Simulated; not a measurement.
# HfO2: Se on a O site, part 2 of 4

What does Se on a O site do to the electrons of HfO2? The defect is relaxed in a supercell and its densities are compared with the perfect crystal's.

DFT PBE, scalar-relativistic, plane waves, PAW. The steps go on from the part before.

## 4. The neutral defect

The input, input.yaml:

```yaml
crystal:
  lattice:
    - [4.259337, -5.1857, 5.213867]
    - [-4.259337, -5.1857, -5.213867]
    - [5.976663, 5.1857, -5.213867]
  atoms:
    - { symbol: Hf, position: [0.0810462728, 0.8776737205, 0.049015533], spin: 0.2 }
    - { symbol: Hf, position: [0.1208828518, 0.3766686956, 0.5369232995] }
    - { symbol: Hf, position: [0.6203084928, 0.3678357193, 0.0344640983] }
    - { symbol: Hf, position: [0.6226429929, 0.8771813318, 0.5302127701] }
    - { symbol: Hf, position: [0.5886624565, 0.5813989481, 0.7101218049] }
    - { symbol: Hf, position: [0.5985569028, 0.0880825668, 0.2257395737], spin: 0.2 }
    - { symbol: Hf, position: [0.0965317158, 0.0830175298, 0.719256819] }
    - { symbol: Hf, position: [0.0924456279, 0.5834437414, 0.2186959208] }
    - { symbol: Hf, position: [0.3830621018, 0.1321267673, 0.4652466493] }
    - { symbol: Hf, position: [0.388872976, 0.6057844507, 0.9655642418], spin: 0.2 }
    - { symbol: Hf, position: [0.8847368621, 0.6210546097, 0.4651044929] }
    - { symbol: Hf, position: [0.8819009304, 0.1332575436, 0.9647197933] }
    - { symbol: Hf, position: [0.9139720189, 0.4198985895, 0.7872766929] }
    - { symbol: Hf, position: [0.905727428, 0.9171227612, 0.2956895405] }
    - { symbol: Hf, position: [0.4188885886, 0.9148818764, 0.7591701432], spin: 0.2 }
    - { symbol: Hf, position: [0.4087011582, 0.4149107337, 0.2876770801] }
    - { symbol: Se, position: [0.3000902327, 0.8627973786, 0.9474321118], spin: 0.2 }
    - { symbol: O, position: [0.3432797464, 0.3797140233, 0.4813633736] }
    - { symbol: O, position: [0.8418559719, 0.3784099911, 0.9813981805] }
    - { symbol: O, position: [0.8478553341, 0.8805064273, 0.4873793722] }
    - { symbol: O, position: [0.1420704943, 0.8650487057, 0.2771382343] }
    - { symbol: O, position: [0.1506609816, 0.3612412269, 0.7693683844] }
    - { symbol: O, position: [0.6500261758, 0.3582500895, 0.2683517564] }
    - { symbol: O, position: [0.6543783011, 0.8628590126, 0.7615544037] }
    - { symbol: O, position: [0.1590781848, 0.1262164638, 0.5206435758] }
    - { symbol: O, position: [0.150214832, 0.6060915113, 0.0261027473] }
    - { symbol: O, position: [0.6574690332, 0.6185732668, 0.5147606231] }
    - { symbol: O, position: [0.653754013, 0.1155319471, 0.0116460224] }
    - { symbol: O, position: [0.3516827408, 0.1437360406, 0.2388726517] }
    - { symbol: O, position: [0.3607745723, 0.6339064227, 0.7229717759] }
    - { symbol: O, position: [0.8495916849, 0.6352738706, 0.2317220595] }
    - { symbol: O, position: [0.8542991524, 0.1436875914, 0.7301299633] }
    - { symbol: O, position: [0.8592526921, 0.6577683089, 0.8717332709] }
    - { symbol: O, position: [0.8663072857, 0.1608020711, 0.3821430696] }
    - { symbol: O, position: [0.3706051381, 0.1611350751, 0.8535515401] }
    - { symbol: O, position: [0.3669615886, 0.6639625194, 0.3773527893] }
    - { symbol: O, position: [0.5477245997, 0.4948215121, 0.8816691024] }
    - { symbol: O, position: [0.5366796475, -0.0056175803, 0.3772682688] }
    - { symbol: O, position: [0.0380422491, 0.0060441265, 0.8869152018] }
    - { symbol: O, position: [0.0347181183, 0.4860201239, 0.3765355763] }
    - { symbol: O, position: [0.6372618244, 0.3434897186, 0.627557378] }
    - { symbol: O, position: [0.6332366794, 0.8354079792, 0.1390709595] }
    - { symbol: O, position: [0.1375979305, 0.8392625809, 0.6108889575] }
    - { symbol: O, position: [0.1341826726, 0.3398270271, 0.1381205043] }
    - { symbol: O, position: [0.9635376889, 0.5070584989, 0.622559763] }
    - { symbol: O, position: [0.9426137044, 1.0141668639, 0.1279307586] }
    - { symbol: O, position: [0.4767972089, 1.0192819289, 0.6174136758] }
    - { symbol: O, position: [0.4571168359, 0.4909731324, 0.1192304202] }
magnetization:
  spin_polarized: true
basis:
  ecutwfc: 420
  fft_grid_basis: typed
kpoints:
  mp_grid: { grid: [2, 2, 2] }
hamiltonian:
  xc: pbe
  pseudopotentials: { kind: paw }
scf:
  occupations: { method: gaussian, width: 0.05 }
output:
  forces: true
  stress: false
  eigenvalues: true
  bader: true
  write_density: true
  volumetric_format: npy
  populations: true
```

Started as:

```sh
$ dft run input.yaml --threads 4 --pin off --max-ram 10240MiB --backend cpu --events-out ev --progress --plain --runs-dir out
```

Log:

```text
Warning: RAYON_NUM_THREADS=4 ignored (pool sized by the plan → 4); use --threads N
Engine: dft, x86_64-unknown-linux-gnu
Pseudopotentials: kind: paw
Pseudopotential: Hf, paw, valence charge 26, recommended cutoff 420 eV (normal), Hf.paw
Pseudopotential: Se, paw, valence charge 16, recommended cutoff 420 eV (normal), Se.paw
Pseudopotential: O, paw, valence charge 6, recommended cutoff 420 eV (normal), O.paw
Functional definition: PBE
  parameter kappa = 0.804
  parameter beta = 0.06672455060314922
  exchange = pbe_x(kappa = kappa, mu = beta*pi^2/3)
  correlation = pbe_c(beta = beta)
Crystal: 48 atoms, lattice volume = 553.513 Å³
Basis set: ecut = 420 eV, 10821 PW (Γ), exchange–correlation on 120×120×128 points (8 copies of the dense FFT grid, shifted against one another)
Bands: 372, of which v1, the nominal top of the filled ones, is band 309 counted from 1 (308 counted from 0)
Symmetry: 1 space group operations
Space group: P1 (ITA 1), of the structure as read, at distance tolerance 8.2e-5 Å
Magnetic group: BNS 1.1 (UNI 1), of the structure as read, at distance tolerance 8.2e-5 Å
k-points: 8
Non-local potential: Hf, projectors of the file, l = 0: 3, l = 1: 2, l = 2: 2, l = 3: 3
Non-local potential: Se, projectors of the file, l = 0: 2, l = 1: 2, l = 2: 3, l = 3: 1
Non-local potential: O, projectors of the file, l = 0: 2, l = 1: 2, l = 2: 1
PAW form: soft (Blöchl's): semilocal exchange-correlation on the pseudo side does not see the compensation charge
PAW one-centre angular grid: Hf, 590 points (default); XC on 64 Gauss nodes
PAW one-centre angular grid: Se, 590 points (default); XC on 64 Gauss nodes
PAW one-centre angular grid: O, 110 points (default); XC on 64 Gauss nodes
Initial density: superposition of atomic densities (chi_scale 0.1, normalization cell, long waves kept (reshape's long-wave potential 0.05 eV rms))
Starting moments: Σ|m| = 1 μB on 5 of 48 sites
Initial wavefunctions: pseudopotential atomic-orbital guess
Functional: x = pbe(κ = 0.804, μ = 0.2195149727645171), c = pbe(β = 0.06672455060314922)
SCF iter   1: F=—  HF=-274693.191025 eV  |F-HF|=—  |Δ(HF+E_count)|=         —  Δρ=4.34e-2 (↑4.27e-2 ↓4.34e-2)  dr2=3.83e1  dr2_m=2.37e-2  M=0.000 μB ∫|m|=0.123 μB  β_m=0.30  ethr=3.10e-3  ⟨swp⟩=5.0  Hψ=18155  notcnv=0  defer=476
Mixer restart at iter 1: flushing history
preconditioner: auto → Resta (q_TF=auto, 2.779 Å⁻¹)  ε∞=5.0  [insulator: Δε(μ)=1.811 eV  Ē_g=19.001 eV  σ=0.050 eV  W_gap=1.00  n_scr=206 (ndim 8)  ℏωp=37.9 eV  f_vac=0.006  D(μ)=0.00/eV (n_scr^D=0)  ε∞_Penn≈5.0]
spin=Collinear: Resta preconditioning applied to the charge; magnetization (m = ρ↑ − ρ↓) channel mixes plain (no charge-response kernel on spin).
SCF iter   2: F=—  HF=-274686.925032 eV  |F-HF|=—  |Δ(HF+E_count)|=    6.27e0  Δρ=2.84e-2 (↑2.79e-2 ↓2.84e-2)  dr2=1.68e1  dr2_m=1.19e-2  M=0.000 μB ∫|m|=0.096 μB  β_m=0.52  ethr=3.10e-3  ⟨swp⟩=3.0  Hψ=11562  notcnv=0  defer=902
[... 9 lines left out ...]
SCF iter  12: F=—  HF=-274683.182714 eV  |F-HF|=—  |Δ(HF+E_count)|=   5.03e-7  Δρ=5.67e-6 (↑5.67e-6 ↓5.62e-6)  dr2=5.98e-7  dr2_m=1.19e-10  M=0.000 μB ∫|m|=0.000 μB  β_m=0.76  ethr=6.05e-10  ⟨swp⟩=2.0  Hψ=10704  notcnv=0  defer=896
SCF iter  13: F=—  HF=-274683.182715 eV  |F-HF|=—  |Δ(HF+E_count)|=   7.15e-7  Δρ=1.99e-6 (↑1.99e-6 ↓1.99e-6)  dr2=1.12e-7  dr2_m=4.39e-12  M=0.000 μB ∫|m|=0.000 μB  β_m=0.88  ethr=9.68e-11  ⟨swp⟩=2.0  Hψ=10792  notcnv=0  defer=896
SCF iter  14: F=-274683.182715 eV  HF=-274683.182715 eV  |F-HF|=1.55e-8  |Δ(HF+E_count)|=   8.30e-8  Δρ=1.12e-6 (↑1.12e-6 ↓1.12e-6)  dr2=2.39e-8  dr2_m=3.32e-13  M=0.000 μB ∫|m|=0.000 μB  ethr=1.62e-11  ⟨swp⟩=9.9  Hψ=29053  notcnv=0
SCF 1 converged in 14 iterations: F = -274683.182715 eV  dr2 = 2.39e-8
WARN: the starting moments were not kept: the SCF closed with an absolute magnetisation of 1.1e-6 μB, where they sum to 1 μB in size (5 sites). That is at most 0.1 of that sum. Measured as dr2_m measures the in/out step, that magnetisation stands 4.2e-14 eV from none, at or under the dr2_threshold of 1.0e-7 eV: it is no larger than a step whose dr2_m would equal this threshold. The system may hold no moment; this SCF shows only that its start led to no more than that. To try another start: raise the starting moments (crystal.atoms[].spin, magnetization.per_species, magnetization.initial_magnetization, or on a non-collinear deck that types none of these the spinor_matrix: blocks that start its atoms; where the total moment is fixed, keep their sum and leave initial_magnetization as it is; typed ones take the place of any that the run laid by itself, positive ones on a crystal's lanthanoids without a Hubbard term where scf.initial_density.shell_occupations: [] is typed) or, if the notice of its spin-set hold's release reads "site moments contracting" or "site moments show no strong build", lengthen the hold (scf.mixing.spin_hold: { on: { confirm: 4 } }). Each may lead to a state that holds a moment. A second SCF, from the converged charge density, with the starting moments and any scf.initial_density.shell_occupations laid on it anew, would have followed, and was not run: the deck does not ask for one (magnetization.retry_lost_moments is false, the default). To let it run, set magnetization.retry_lost_moments: true and run the deck again, where that key's refused combinations let it; where memory then withholds it, that run's warning says so.
SCF converged after 14 iterations
Magnetization: 0.0000 μB (309.0000 up, 309.0000 down)
Absolute magnetization: 0.0000 μB (∫|ρ↑−ρ↓|, with the PAW one-centre terms)
Spin contamination: 0.0000 ħ² per cell (⟨S²⟩ above its minimum at these occupations)
Per-site moments (μB) at R_I (Å): [(1.3636848664610267e-8, 0.810034256419801), (1.5356042360636415e-9, 0.840196911620443), (2.5425855145933613e-9, 0.8410060867201807), (8.984890800353243e-10, 0.8400450815711047), (3.2960822615813077e-9, 0.8421589545304575), (1.6541103636810324e-8, 0.8260143968213416), (1.0602511157516971e-9, 0.8312470236221191), (-4.4290786979503514e-10, 0.8473825575728999), (1.6104934165701306e-9, 0.8323021592501239), (1.5703607209383226e-8, 0.823473672873455), (-3.372774095763035e-10, 0.8390614851506453), (7.022887341036664e-10, 0.8403170931541667), (2.5249942750014144e-10, 0.8446628234825029), (1.7168748185123194e-9, 0.839242684766008), (1.3841988942474671e-8, 0.8068075247939063), (1.6073873386802206e-9, 0.8363537665958731), (-2.7829251978962767e-8, 0.987018285078196), (1.614445847833913e-9, 0.8789821305500383), (2.88073872257451e-9, 0.8672735133426568), (1.0070695066189427e-9, 0.86134464868406), (-1.8822801300876888e-8, 0.8583550250665564), (-1.4592220631587715e-8, 0.8861710370969182), (-1.8482898363808087e-8, 0.8660502398753513), (-1.5307279391508633e-8, 0.8872701108233355), (1.212469407193742e-9, 0.882697962697922), (-2.70198982710577e-8, 0.8669280352389962), (1.1716354770185338e-9, 0.883108270586767), (-2.9484524857778066e-8, 0.8735850464138428), (-2.5716563749234815e-8, 0.8617048604413818), (-3.329761345914422e-8, 0.8788525427550142), (1.9673357253022537e-9, 0.8881368580339248), (1.3619798113850594e-9, 0.8714209587916846), (-2.8099711539148754e-8, 0.810034256419801), (-2.330859233027797e-8, 0.8320394035860714), (-1.7010938947219123e-8, 0.8312470236221191), (-3.1921632011048626e-10, 0.8468921482868685), (-1.9968760571813875e-8, 0.8541587825642315), (-2.5492671124166583e-8, 0.8260143968213416), (-2.1250411319118932e-8, 0.8497749271784468), (2.023710584011324e-9, 0.840196911620443), (1.420154420834889e-9, 0.8443009986688665), (-4.156554377743179e-8, 0.839242684766008), (-2.3485940572151003e-8, 0.8473122364176546), (1.7275932979860936e-9, 0.8403170931541667), (4.126791772183573e-10, 0.8390614851506453), (-2.4113607279322052e-8, 0.8320315880236518), (-2.689337461691616e-8, 0.8068075247939063), (-2.192579321970395e-8, 0.823473672873455)]
Free energy (F): -274683.182715 eV
Harris-Foulkes:  -274683.182715 eV  (|F-HF|=1.55e-8)
Internal energy: -274683.182715 eV  (E = F + TS)
E sigma→0 (E₀):  -274683.182715 eV
Fermi energy:    16.950269 eV
--- Per-component energies (eV) ---
  E_band       = 3.733518
  E_kinetic    = 12345.681093
  E_local      = -99213.369219  (includes V_loc(G=0)·N_el)
  E_nonlocal   = -18991.577070
  E_hartree    = 45634.592889
  E_xc         = -7210.285893
  E_vxc        = -7301.038917  (∫ρ·V_xc dr)
  E_paw        = -117656.011577  (= ΣΔE_a)
  E_vpaw       = 21894.767609  (= ΣTr[D̂ρ^β])
  E_aug_tail   = 0.076324  (compensation charges beyond the density's cutoff)
  E_ewald      = -89592.289262
  E_smearing   = -0.000000  (= −TS)
  E_closure    = 0.000000  (closes the sum)
  Σ components = -274683.182715   (vs F -274683.182715, Δ=0.00e0)
--- Forces (eV/Å), atoms counted from 1 ---
  atom   1  Hf     0.00348315     0.00473020     0.00559578
  atom   2  Hf    -0.00374598    -0.00683847    -0.00570952
  atom   3  Hf    -0.00187328    -0.01280281    -0.01046081
  atom   4  Hf     0.00350078     0.00248251     0.01359305
  atom   5  Hf     0.00743669     0.00571565    -0.00482328
  atom   6  Hf    -0.01180391     0.00882265     0.01444721
  atom   7  Hf    -0.00219764     0.00377523    -0.02088912
  atom   8  Hf    -0.00555205    -0.01141510     0.00536524
  atom   9  Hf    -0.01533630     0.00090850    -0.00825433
  atom  10  Hf     0.01098387    -0.00293141    -0.00885144
  atom  11  Hf    -0.00324957     0.00765813     0.01081042
  atom  12  Hf     0.00625972    -0.00947518     0.00629194
  atom  13  Hf     0.00470888    -0.00734615    -0.01841580
  atom  14  Hf    -0.01093958     0.00564891     0.00507067
  atom  15  Hf     0.03630668     0.01382433     0.02843166
  atom  16  Hf    -0.01085624    -0.00377679     0.00702337
  atom  17  Se     0.00833520    -0.00345875    -0.02071671
  atom  18  O      0.00839510     0.00546697    -0.00167934
  atom  19  O      0.00086507     0.00188253     0.00355140
  atom  20  O      0.00562809     0.00041694    -0.00026225
  atom  21  O      0.00261223    -0.00204868     0.00014615
  atom  22  O     -0.00311317     0.00428754     0.00843023
  atom  23  O      0.00740085     0.00173122     0.00145931
  atom  24  O     -0.00759552     0.00218968     0.00070322
  atom  25  O      0.00350703    -0.00318434    -0.00021528
  atom  26  O      0.00116041     0.00086345     0.00357146
  atom  27  O     -0.00124725    -0.01004051     0.00093562
  atom  28  O     -0.01246948     0.01192359     0.00485779
  atom  29  O      0.00637781    -0.00235717    -0.00376226
  atom  30  O     -0.01202716    -0.01355430    -0.00195260
  atom  31  O      0.00388138     0.00129173    -0.00389940
  atom  32  O      0.00158685     0.00557021     0.00878950
  atom  33  O     -0.00164611     0.00322452     0.00058907
  atom  34  O     -0.00066901     0.00040455    -0.00351687
  atom  35  O     -0.00899028     0.00712769    -0.00650822
  atom  36  O      0.00324609    -0.00303825    -0.00698662
  atom  37  O     -0.00930755    -0.00072093     0.00297133
  atom  38  O      0.00141730     0.00091645     0.00394225
  atom  39  O     -0.00558641    -0.00359667    -0.00110656
  atom  40  O      0.00172007     0.00538804    -0.00705683
  atom  41  O      0.00048883     0.00199623     0.00033254
  atom  42  O      0.00363379    -0.00131251     0.00167744
  atom  43  O      0.00104739    -0.00081496    -0.00506132
  atom  44  O      0.00475205     0.00048680    -0.00131189
  atom  45  O     -0.00527016    -0.00216170    -0.00042847
  atom  46  O     -0.00038134    -0.00523433     0.00525563
  atom  47  O     -0.00438671    -0.00126290    -0.00203407
  atom  48  O     -0.00054280    -0.00137663     0.00008083
  max |Σ_I F_I| component: 5.22e-5 eV/Å
--- Band table (eV; the first three rows and the last of 16) ---
[... 4 lines left out ...]
--- Löwdin populations: 48 sites ---
  site symbol       q [e]    m [muB]
     0     Hf     24.7932     0.0000
     1     Hf     24.5855     0.0000
     2     Hf     24.5942     0.0000
     3     Hf     24.5889     0.0000
     4     Hf     24.5965     0.0000
     5     Hf     24.6771     0.0000
     6     Hf     24.5760     0.0000
     7     Hf     24.5943    -0.0000
     8     Hf     24.5989     0.0000
     9     Hf     24.7073     0.0000
    10     Hf     24.5904     0.0000
    11     Hf     24.6145     0.0000
    12     Hf     24.5725     0.0000
    13     Hf     24.6097     0.0000
    14     Hf     24.7441     0.0000
    15     Hf     24.5920     0.0000
    16     Se     16.1216    -0.0000
    17      O      6.6597     0.0000
    18      O      6.6645     0.0000
    19      O      6.6582     0.0000
    20      O      6.6666    -0.0000
    21      O      6.6731    -0.0000
    22      O      6.6776    -0.0000
    23      O      6.6695    -0.0000
    24      O      6.6793     0.0000
    25      O      6.6985    -0.0000
    26      O      6.6836     0.0000
    27      O      6.6782    -0.0000
    28      O      6.6762    -0.0000
    29      O      6.6862    -0.0000
    30      O      6.6878     0.0000
    31      O      6.6820     0.0000
    32      O      6.6170    -0.0000
    33      O      6.6350    -0.0000
    34      O      6.6348    -0.0000
    35      O      6.6560     0.0000
    36      O      6.6361    -0.0000
    37      O      6.6278    -0.0000
    38      O      6.6539    -0.0000
    39      O      6.6458     0.0000
    40      O      6.6459     0.0000
    41      O      6.6550    -0.0000
    42      O      6.6581    -0.0000
    43      O      6.6334     0.0000
    44      O      6.6402     0.0000
    45      O      6.6229    -0.0000
    46      O      6.6017    -0.0000
    47      O      6.6281    -0.0000
  spilling = 0.002444 (of n_electrons = 618.000000)
--- Bader charges: 48 sites ---
  site symbol  charge [e]  shift [e]    m [muB]
     0     Hf      2.4753     0.0059     0.0000
     1     Hf      2.6384     0.0057     0.0000
     2     Hf      2.6321     0.0056     0.0000
     3     Hf      2.6335     0.0058     0.0000
     4     Hf      2.6331     0.0058     0.0000
     5     Hf      2.5508     0.0049     0.0000
     6     Hf      2.6334     0.0053     0.0000
     7     Hf      2.6351     0.0056     0.0000
     8     Hf      2.6288     0.0060     0.0000
     9     Hf      2.5376     0.0050     0.0000
    10     Hf      2.6302     0.0056     0.0000
    11     Hf      2.6204     0.0058     0.0000
    12     Hf      2.6456     0.0054     0.0000
    13     Hf      2.6244     0.0057     0.0000
    14     Hf      2.5205     0.0054     0.0000
    15     Hf      2.6346     0.0058     0.0000
    16     Se     -0.9514     0.0007     0.0000
    17      O     -1.3355     0.0026     0.0000
    18      O     -1.3362     0.0024     0.0000
    19      O     -1.3400     0.0027     0.0000
    20      O     -1.3421     0.0025     0.0000
    21      O     -1.3425     0.0023     0.0000
    22      O     -1.3394     0.0023     0.0000
    23      O     -1.3400     0.0023     0.0000
    24      O     -1.3363     0.0022     0.0000
    25      O     -1.3297     0.0020     0.0000
    26      O     -1.3424     0.0021     0.0000
    27      O     -1.3322     0.0020     0.0000
    28      O     -1.3328     0.0023     0.0000
    29      O     -1.3359     0.0020     0.0000
    30      O     -1.3443     0.0020     0.0000
    31      O     -1.3356     0.0021     0.0000
    32      O     -1.2858     0.0039     0.0000
    33      O     -1.2903     0.0035     0.0000
    34      O     -1.2835     0.0034     0.0000
    35      O     -1.3046     0.0030     0.0000
    36      O     -1.2892     0.0034     0.0000
    37      O     -1.2813     0.0036     0.0000
    38      O     -1.2966     0.0031     0.0000
    39      O     -1.2978     0.0034     0.0000
    40      O     -1.2925     0.0032     0.0000
    41      O     -1.3007     0.0031     0.0000
    42      O     -1.2970     0.0029     0.0000
    43      O     -1.2886     0.0035     0.0000
    44      O     -1.2913     0.0034     0.0000
    45      O     -1.2893     0.0035     0.0000
    46      O     -1.2741     0.0042     0.0000
    47      O     -1.2947     0.0037     0.0000
  estimated error of the sums over rays = 5.3e-4 e
```

Run time: 2.2 min. Hardware: 4 threads of AMD EPYC 9R45 (Zen 5), shared host; peak memory 5.2 GiB.

Density of the defect cell less that of the perfect one in a lattice plane of the grid's cell (edges 8.50 and 9.48 Å, at 0.863 of the third edge), which holds Hf and Se and O.

Ten even steps from '0' (-13.68 e/Å³) to '9' (24.11 e/Å³):
```
3323349943333333333333
3333346433333333333333
3333333333333333333333
3333333322333333333333
3333333224433333333333
3333333345433333333333
3333333333333333333333
3334433333333333333333
3333333333333233333333
3333333333333343333333
3333333333333333333333
3333333333333333333333
3333333333333333333333
3333333333333333333443
3333333333333333333323
3333333333333333333333
3333333333333333333333
3453233333333333333333
4850133333333333333333
4500233433333333333333
```
Columns run along the first of these edges and rows up along the second, over one cell in 22 and 20 even steps from the bottom left corner. Atoms in the plane (fractional): Hf at (0.08, 0.05), Hf at (0.62, 0.53), Se at (0.30, 0.95), O at (0.85, 0.49), O at (0.14, 0.28), O at (0.65, 0.76).

[end of part 2 of 4]
